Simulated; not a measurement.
**PIr2: stress in a strained cell**

PIr2 is deformed so: zz strain of +2 %. What stress and forces result, by LAPW, PAW and all-electron datasets made for the crystal?

Program: an electronic-structure code. Level of theory: DFT LDA, scalar-relativistic. These are calculated values, not measurements.

### Step 1. The structure to begin with

Symmetry: Fm-3m, No. 225, cubic system. The conventional cell has a = 5.535 Å, b = 5.535 Å, c = 5.535 Å, α = 90.00°, β = 90.00°, γ = 90.00°. Around P (site symmetry m-3m) lie 8 Ir at 2.40 Å. Ir (site symmetry -43m) is surrounded by 4 P at 2.40 Å.

Coordinates:

```
CELL_PARAMETERS angstrom
0.00000 2.76750 2.76750
2.76750 0.00000 2.76750
2.76750 2.76750 0.00000
ATOMIC_POSITIONS crystal
P 0.00000 0.00000 0.00000
Ir 0.25000 0.25000 0.25000
Ir 0.75000 0.75000 0.75000
```

Atoms are numbered in the order of the input: P1, Ir2, Ir3.

### Step 2. The deformed structure

Space group Fm-3m before, I4/mmm after.

### Step 3. LAPW, all electrons

Input file input.yaml:

```yaml
crystal:
  lattice:
    - [0.0, 2.7675, 2.82285]
    - [2.7675, 0.0, 2.82285]
    - [2.7675, 2.7675, 0.0]
  atoms:
    - { symbol: P, position: [0.0, 0.0, 0.0] }
    - { symbol: Ir, position: [0.25, 0.25, 0.25] }
    - { symbol: Ir, position: [0.75, 0.75, 0.75] }
kpoints:
  mp_grid: { grid: [11, 11, 11] }
  band_path:
    path:
      - [0.0, 0.0, 0.0]
      - [0.0, 0.5, 0.5]
      - [0.25, 0.75, 0.5]
      - [0.0, 0.5, 0.0]
      - [0.0, 0.0, 0.0]
      - [0.5, 0.5, 0.0]
      - [0.3701460977, 0.6298539023, 0.0]
      - [-0.3701460977, 0.3701460977, 0.0]
      - [0.0, 0.0, 0.0]
    npoints: 5
scf:
  occupations: { method: fermi_dirac, width: 0.05 }
hamiltonian:
  xc: lda
  pseudopotentials: { kind: all_electron, lapw: { basis_error: 0.001 } }
output:
  forces: true
  stress: true
  eigenvalues: true
```

Started as:

```
$ dft run input.yaml --threads 1 --pin off --max-ram 4096MiB --backend cpu --events-out ev --progress --plain --runs-dir out
```

What it wrote:

```text
LAPW: plane waves up to 8.616 Å⁻¹, error target 1.0e-3 eV per atom; small_component_spin mean_spin; P in spheres of 1.055 Å, 13 of its electrons in bands, Dirac shells []; Ir in spheres of 1.357 Å, 41 of its electrons in bands, Dirac shells []
Engine: dft
Pseudopotentials: kind: all_electron
Pseudopotential: P, LAPW, valence charge 13, Koelling and Harmon's equation, gaussian nucleus
Pseudopotential: Ir, LAPW, valence charge 41, Koelling and Harmon's equation, gaussian nucleus
Functional definition: SPW92
  exchange = slater_x
  correlation = pw_c
Crystal: 3 atoms, lattice volume = 43.241 Å³
Basis set: ecut = 282.80839903500686 eV, 475 PW (Γ), exchange–correlation at level 2
Bands: 57, of which v1, the nominal top of the filled ones, is band 48 counted from 1 (47 counted from 0)
Symmetry: 16 space group operations
Space group: I4/mmm (ITA 139), of the structure as read, at distance tolerance 3.5e-5 Å
k-points: 126 of 1331
Non-local potential: P, projectors of the file, none
Non-local potential: Ir, projectors of the file, none
Initial density: superposition of atomic densities (chi_scale 0.1, normalization cell, long waves kept (reshape's long-wave potential 0.00 eV rms))
Initial wavefunctions: plane waves of lowest kinetic energy (no species holds an atomic orbital)
Functional: x = slater, c = lda
iter 1 solved again at ethr=2.66e-4 eV; its pass at ethr=1.00e-1 eV (dr2=2.53e-1 eV) is discarded
SCF iter   1: F=—  HF=-978789.284580 eV  |F-HF|=—  |Δ(HF+E_count)|=         —  Δρ=2.78e-2  dr2=2.54e-1  ethr=2.66e-4  ⟨swp⟩=2.8  Hψ=45350  notcnv=0
preconditioner: auto → Kerker (q_TF=auto, 3.111 Å⁻¹)  [metal: Δε(μ)=0.058 eV  Ē_g=11.952 eV  σ=0.050 eV  W_gap=0.28  n_scr=14 (ndim 8)  ℏωp=27.1 eV  f_vac=0.049  D(μ)=0.62/eV (n_scr^D=0)]
SCF iter   2: F=—  HF=-978789.160277 eV  |F-HF|=—  |Δ(HF+E_count)|=   1.24e-1  Δρ=1.81e-2  dr2=1.41e-1  ethr=2.66e-4  ⟨swp⟩=2.0  Hψ=21614  notcnv=0
SCF iter   3: F=—  HF=-978789.115323 eV  |F-HF|=—  |Δ(HF+E_count)|=   4.50e-2  Δρ=7.33e-3  dr2=3.85e-2  ethr=1.49e-4  ⟨swp⟩=2.0  Hψ=21580  notcnv=0
SCF iter   4: F=—  HF=-978789.103125 eV  |F-HF|=—  |Δ(HF+E_count)|=   1.22e-2  Δρ=5.31e-3  dr2=2.15e-2  ethr=4.05e-5  ⟨swp⟩=2.0  Hψ=20659  notcnv=0
SCF iter   5: F=—  HF=-978789.096060 eV  |F-HF|=—  |Δ(HF+E_count)|=         —  Δρ=2.43e-3  dr2=5.13e-3  ethr=2.26e-5  ⟨swp⟩=2.0  Hψ=20694  notcnv=0
the basis was enlarged: its passes take 758.7 KiB over the memory plan, 1 of 1 planned eigensolver slots
SCF iter   6: F=—  HF=-978789.094590 eV  |F-HF|=—  |Δ(HF+E_count)|=   1.47e-3  Δρ=1.02e-3  dr2=6.63e-4  ethr=5.40e-6  ⟨swp⟩=2.0  Hψ=20683  notcnv=0
SCF iter   7: F=—  HF=-978789.094445 eV  |F-HF|=—  |Δ(HF+E_count)|=   1.45e-4  Δρ=4.35e-4  dr2=7.73e-5  ethr=6.98e-7  ⟨swp⟩=2.0  Hψ=20620  notcnv=0
iter 8 solved again at ethr=3.85e-9 eV; its pass at ethr=8.14e-8 eV (dr2=3.66e-6 eV) is discarded
SCF iter   8: F=—  HF=-978789.094459 eV  |F-HF|=—  |Δ(HF+E_count)|=   1.48e-5  Δρ=9.85e-5  dr2=3.66e-6  ethr=3.85e-9  ⟨swp⟩=2.0  Hψ=35321  notcnv=0
SCF iter   9: F=—  HF=-978789.094459 eV  |F-HF|=—  |Δ(HF+E_count)|=   1.98e-7  Δρ=2.63e-5  dr2=1.87e-7  ethr=3.85e-9  ⟨swp⟩=2.7  Hψ=20721  notcnv=0
SCF iter  10: F=-978789.094459 eV  HF=-978789.094459 eV  |F-HF|=7.80e-9  |Δ(HF+E_count)|=   2.21e-9  Δρ=8.48e-6  dr2=2.40e-8  ethr=1.96e-10  ⟨swp⟩=2.5  Hψ=20684  notcnv=0
SCF 1 converged in 10 iterations: F = -978789.094459 eV  dr2 = 2.40e-8
NSCF: frozen V_eff on 41 k-points
SCF converged after 10 iterations
Free energy (F): -978789.094459 eV
Harris-Foulkes:  -978789.094459 eV  (|F-HF|=7.80e-9)
Internal energy: -978789.088582 eV  (E = F + TS)
E sigma→0 (E₀):  -978789.091520 eV
Entropy (-TS):   -0.005877 eV (-1.959 meV/atom)
Fermi energy:    24.450013 eV
--- Per-component energies (eV) ---
  E_band       = -7077.207592
  E_kinetic    = 1106033.601260
  E_xc         = -19007.154739
  E_electrostatic = -2065815.535102  (all electrons and nuclei)
  E_smearing   = -0.005877  (= −TS)
  E_closure    = 0.000000  (closes the sum)
  E_atoms      = -978760.379900  (free atoms, spherical and without spin; not in F)
  Σ components = -978789.094459   (vs F -978789.094459, Δ=0.00e0)
  Basis errors (estimates in eV, not in F): energy 3.4e-4 per atom: plane waves 3.0e-4 (1.7e-4 summed), levels above the bands 3.8e-114, relativity 1.0e-8, radial functions 4.3e-5, core shells 4.1e-7; eigenvalues (radial functions only) 1.7e-6; not estimated: angular momenta, meshes, grids; target (lapw.basis_error) 1.0e-3; muffin-tin radii P 1.055 Å, Ir 1.357 Å
--- Forces (eV/Å), atoms counted from 1 ---
  atom   1  P     -0.00000000     0.00000000     0.00000000
  atom   2  Ir    -0.00000000    -0.00000000     0.00000000
  atom   3  Ir    -0.00000000     0.00000000     0.00000000
  max |Σ_I F_I| component: 1.11e-16 eV/Å
--- Stress (GPa, compression-positive) ---
       -7.305838       0.000000       0.000000
        0.000000      -7.305838       0.000000
        0.000000       0.000000     -15.941460
  P = ⅓ Tr σ = -10.1844 GPa (-101.844 kbar)
--- Band table (eV; the first three rows and the last of 126) ---
  k-point 0: bands = ["-260.0517", "-260.0517", "-260.0479", "-260.0479", "-259.9951", "-259.9951", "-259.9951", "-259.9951", "-259.9894", "-259.9894", "-144.4609", "-95.8425", "-95.8413", "-95.8413", "-67.8166", "-67.7690", "-32.1875", "-32.1852", "-32.1849", "-32.1849", "-32.1813", "-32.1813", "-32.1537", "-32.1511", "-32.1510", "-32.1510", "-32.1489", "-32.1489", "-32.1116", "-32.1102", "-24.7977", "-24.7977", "-24.7744", "-24.5575", "-24.5084", "-24.5084", "10.1121", "16.9338", "17.0308", "17.0308", "18.5822", "18.6119", "23.8117", "23.8117", "23.9925", "24.6980", "25.8274", "26.0646", "28.4662", "28.8129", "28.8129", "29.2506", "29.3669", "29.3669", "35.8084", "37.5835", "37.6178"]
  k-point 1: bands = ["-260.0517", "-260.0517", "-260.0479", "-260.0479", "-259.9951", "-259.9951", "-259.9951", "-259.9951", "-259.9894", "-259.9894", "-144.4609", "-95.8425", "-95.8413", "-95.8413", "-67.8156", "-67.7699", "-32.1874", "-32.1852", "-32.1848", "-32.1848", "-32.1814", "-32.1814", "-32.1536", "-32.1511", "-32.1510", "-32.1510", "-32.1490", "-32.1490", "-32.1116", "-32.1102", "-24.7926", "-24.7921", "-24.7704", "-24.5624", "-24.5151", "-24.5145", "10.2157", "16.9320", "17.0521", "17.0993", "18.6744", "18.7014", "23.6080", "23.6779", "23.8284", "24.9620", "25.4315", "25.6220", "27.8963", "28.4960", "28.6906", "29.4383", "29.8199", "29.9644", "36.3871", "37.0165", "37.0728"]
  k-point 2: bands = ["-260.0517", "-260.0517", "-260.0479", "-260.0479", "-259.9951", "-259.9951", "-259.9951", "-259.9951", "-259.9894", "-259.9894", "-144.4609", "-95.8425", "-95.8413", "-95.8413", "-67.8128", "-67.7727", "-32.1873", "-32.1854", "-32.1846", "-32.1846", "-32.1816", "-32.1816", "-32.1535", "-32.1513", "-32.1509", "-32.1509", "-32.1491", "-32.1491", "-32.1115", "-32.1103", "-24.7776", "-24.7758", "-24.7587", "-24.5767", "-24.5345", "-24.5324", "10.5074", "16.8412", "17.2324", "17.2961", "18.9490", "18.9682", "23.0665", "23.2875", "23.3940", "24.5938", "24.7110", "25.6266", "26.2647", "28.5028", "28.6346", "29.7667", "30.7728", "30.9779", "36.2212", "36.4477", "36.5096"]
  k-point 125: bands = ["-260.0517", "-260.0517", "-260.0479", "-260.0479", "-259.9951", "-259.9951", "-259.9951", "-259.9951", "-259.9894", "-259.9894", "-144.4609", "-95.8425", "-95.8413", "-95.8413", "-67.8026", "-67.7826", "-32.1892", "-32.1856", "-32.1856", "-32.1834", "-32.1805", "-32.1805", "-32.1540", "-32.1508", "-32.1501", "-32.1501", "-32.1499", "-32.1499", "-32.1111", "-32.1106", "-24.8572", "-24.8250", "-24.8244", "-24.4951", "-24.4899", "-24.4895", "12.0707", "15.5970", "18.8386", "19.4249", "19.4582", "19.5711", "20.0430", "21.8656", "21.9066", "23.4935", "23.5256", "24.3016", "25.7480", "26.0213", "29.9803", "30.9629", "32.9174", "33.3595", "36.6444", "36.6931", "36.7411"]
```

Run time: 57 s. Hardware: 1 thread of Intel Xeon 6975P-C (Granite Rapids), shared host; peak memory 0.9 GiB.

Read from it: pressure -10.18 GPa; no gap.

### Step 4. Frozen-core PAW

Input file input.yaml:

```yaml
crystal:
  lattice:
    - [0.0, 2.7675, 2.82285]
    - [2.7675, 0.0, 2.82285]
    - [2.7675, 2.7675, 0.0]
  atoms:
    - { symbol: P, position: [0.0, 0.0, 0.0] }
    - { symbol: Ir, position: [0.25, 0.25, 0.25] }
    - { symbol: Ir, position: [0.75, 0.75, 0.75] }
kpoints:
  mp_grid: { grid: [11, 11, 11] }
scf:
  occupations: { method: fermi_dirac, width: 0.05 }
hamiltonian:
  xc: lda
  pseudopotentials: { kind: paw }
output:
  forces: true
  stress: true
  eigenvalues: true
  efg: { contact_densities: true }
```

Started as:

```
$ dft run input.yaml --threads 1 --pin off --max-ram 4096MiB --backend cpu --events-out ev --progress --plain --runs-dir out
```

What it wrote:

```text
Ir: output.efg is read without spin–orbit coupling, which moves field gradients at and beside such atoms by some per cent and up to a factor of two; PAW files take it under magnetization.noncollinear and magnetization.spin_orbit
[... 1 set-up line as earlier in the session ...]
Pseudopotentials: kind: paw
Pseudopotential: P, paw, valence charge 5, recommended cutoff 420 eV (normal)
Pseudopotential: Ir, paw, valence charge 17, recommended cutoff 420 eV (normal)
[... 3 set-up lines as earlier in the session ...]
Crystal: 3 atoms, lattice volume = 43.241 Å³
Basis set: ecut = 420 eV, 869 PW (Γ)
Bands: 24, of which v1, the nominal top of the filled ones, is band 20 counted from 1 (19 counted from 0)
[... 2 set-up lines as earlier in the session ...]
k-points: 126 of 1331
Non-local potential: P, projectors of the file, l = 0: 2, l = 1: 2, l = 2: 2
Non-local potential: Ir, projectors of the file, l = 0: 3, l = 1: 2, l = 2: 2, l = 3: 1
PAW form: soft (Blöchl's): semilocal exchange-correlation on the pseudo side does not see the compensation charge
PAW frozen core: P, regenerated for the run's functional, and the local potential with it (the file was generated under x = pbe(κ = 0.804, μ = 0.2195149727645171), c = pbe(β = 0.06672455060314922))
PAW frozen core: Ir, regenerated for the run's functional, and the local potential with it (the file was generated under x = pbe(κ = 0.804, μ = 0.2195149727645171), c = pbe(β = 0.06672455060314922))
PAW one-centre angular grid: P, 110 points (default); XC on 64 Gauss nodes
PAW one-centre angular grid: Ir, 590 points (default); XC on 64 Gauss nodes
Initial density: superposition of atomic densities (neutral atoms: chi_scale 0, normalization atom), corrected by the library's trained network
Initial wavefunctions: pseudopotential atomic-orbital guess
[... 1 set-up line as earlier in the session ...]
SCF iter   1: F=—  HF=-24054.020284 eV  |F-HF|=—  |Δ(HF+E_count)|=         —  Δρ=5.90e-3  dr2=6.84e-3  ethr=1.77e-3  ⟨swp⟩=5.9  Hψ=13252  notcnv=0
preconditioner: auto → Kerker (q_TF=auto, 2.682 Å⁻¹)  [metal: Δε(μ)=0.030 eV  Ē_g=8.361 eV  σ=0.050 eV  W_gap=0.15  n_scr=14 (ndim 8)  ℏωp=27.1 eV  f_vac=0.002  D(μ)=0.67/eV (n_scr^D=0)]
SCF iter   2: F=—  HF=-24054.019770 eV  |F-HF|=—  |Δ(HF+E_count)|=   5.15e-4  Δρ=3.25e-3  dr2=1.84e-3  ethr=1.75e-5  ⟨swp⟩=2.1  Hψ=5010  notcnv=0
SCF iter   3: F=—  HF=-24054.019472 eV  |F-HF|=—  |Δ(HF+E_count)|=   2.98e-4  Δρ=4.39e-4  dr2=8.76e-5  ethr=4.71e-6  ⟨swp⟩=1.4  Hψ=3474  notcnv=0
SCF iter   4: F=—  HF=-24054.019452 eV  |F-HF|=—  |Δ(HF+E_count)|=   2.01e-5  Δρ=1.34e-4  dr2=5.31e-6  ethr=2.25e-7  ⟨swp⟩=2.1  Hψ=4037  notcnv=0
iter 5 did not close the SCF: its close was put off for the readings that it lacked (scf_convergence_deferred on its scf_iter line)
SCF iter   5: F=-24054.019451 eV  HF=-24054.019451 eV  |F-HF|=2.42e-8  |Δ(HF+E_count)|=   1.03e-6  Δρ=1.28e-5  dr2=7.54e-8  ethr=1.36e-8  ⟨swp⟩=2.1  Hψ=4136  notcnv=0
SCF iter   6: F=-24054.019451 eV  HF=-24054.019451 eV  |F-HF|=3.73e-9  |Δ(HF+E_count)|=   9.39e-9  Δρ=3.84e-6  dr2=1.15e-8  ethr=1.93e-10  ⟨swp⟩=3.2  Hψ=11040  notcnv=0
SCF 1 converged in 6 iterations: F = -24054.019451 eV  dr2 = 1.15e-8
SCF converged after 6 iterations
Free energy (F): -24054.019451 eV
Harris-Foulkes:  -24054.019451 eV  (|F-HF|=3.73e-9)
Internal energy: -24054.013570 eV  (E = F + TS)
E sigma→0 (E₀):  -24054.016510 eV
Entropy (-TS):   -0.005880 eV (-1.960 meV/atom)
Fermi energy:    19.949939 eV
--- Per-component energies (eV) ---
  E_band       = -287.966958
  E_kinetic    = 1329.323823
  E_local      = -2928.767874  (includes V_loc(G=0)·N_el)
  E_nonlocal   = 192.787552
  E_hartree    = 1135.019370
  E_xc         = -597.431223
  E_vxc        = -665.172655  (∫ρ·V_xc dr)
  E_paw        = -18447.460303  (= ΣΔE_a)
  E_vpaw       = -486.179029  (= ΣTr[D̂ρ^β])
  E_aug_tail   = 0.000106  (compensation charges beyond the density's cutoff)
  E_ewald      = -4738.425576
  E_core_change = 0.940556  (= ΣΔE_core)
  E_smearing   = -0.005880  (= −TS)
  E_closure    = -0.000000  (closes the sum)
  Σ components = -24054.019451   (vs F -24054.019451, Δ=0.00e0)
--- Forces (eV/Å), atoms counted from 1 ---
  atom   1  P     -0.00000000     0.00000000    -0.00000000
  atom   2  Ir    -0.00000000     0.00000000     0.00000000
  atom   3  Ir     0.00000000     0.00000000     0.00000000
  max |Σ_I F_I| component: 2.78e-17 eV/Å
--- Stress (GPa, compression-positive) ---
       -7.367797       0.000000       0.000000
        0.000000      -7.367797       0.000000
        0.000000       0.000000     -16.014192
  P = ⅓ Tr σ = -10.2499 GPa (-102.499 kbar)
--- PAW observables at the nuclei: V_zz in 10²¹ V/m², potentials from the cell's mean, atoms counted from 1 ---
  atom   1  P  V_zz =    +0.169086   η = 0.0000   by run symmetry: allowed
            electrostatic potential = -1507.797585 V   contact ρ = 15874.082883 e/Å³
  atom   2  Ir V_zz =    +5.233794   η = 0.0000   by run symmetry: allowed
            electrostatic potential = -15791.913607 V   contact ρ = 11123663.928558 e/Å³
  atom   3  Ir V_zz =    +5.233794   η = 0.0000   by run symmetry: allowed
            electrostatic potential = -15791.913607 V   contact ρ = 11123663.928558 e/Å³
--- Band table (eV; the first three rows and the last of 126) ---
  k-point 0: bands = ["-72.3142", "-72.2668", "-29.2974", "-29.2974", "-29.2748", "-29.0572", "-29.0073", "-29.0073", "5.6082", "12.4328", "12.5296", "12.5296", "14.0810", "14.1104", "19.3125", "19.3125", "19.4937", "20.1932", "21.3275", "21.5652", "23.9653", "24.3119", "24.3119", "24.7528"]
  k-point 1: bands = ["-72.3132", "-72.2678", "-29.2922", "-29.2918", "-29.2708", "-29.0621", "-29.0140", "-29.0134", "5.7119", "12.4309", "12.5509", "12.5981", "14.1732", "14.2000", "19.1085", "19.1786", "19.3294", "20.4572", "20.9315", "21.1225", "23.3969", "23.9955", "24.1901", "24.9383"]
  k-point 2: bands = ["-72.3104", "-72.2706", "-29.2771", "-29.2753", "-29.2590", "-29.0764", "-29.0334", "-29.0313", "6.0040", "12.3396", "12.7312", "12.7948", "14.4477", "14.4667", "18.5663", "18.7879", "18.8946", "20.0935", "20.2111", "21.1231", "21.7641", "24.0024", "24.1343", "25.2661"]
  k-point 125: bands = ["-72.3004", "-72.2805", "-29.3567", "-29.3243", "-29.3238", "-28.9947", "-28.9889", "-28.9885", "7.5696", "11.0936", "14.3364", "14.9226", "14.9561", "15.0701", "15.5413", "17.3654", "17.4065", "18.9928", "19.0249", "19.8022", "21.2466", "21.5216", "25.4791", "26.4635"]
```

It took 4 s on 1 thread of Intel Xeon 6975P-C (Granite Rapids), shared host; peak memory 0.49 GiB.

Result: pressure -10.25 GPa; no gap; Vzz P1 0.17 (η = 0.00), Ir2 5.23 (η = 0.00) (10²¹ V/m²).

(Part 1 of 2 ends here.)
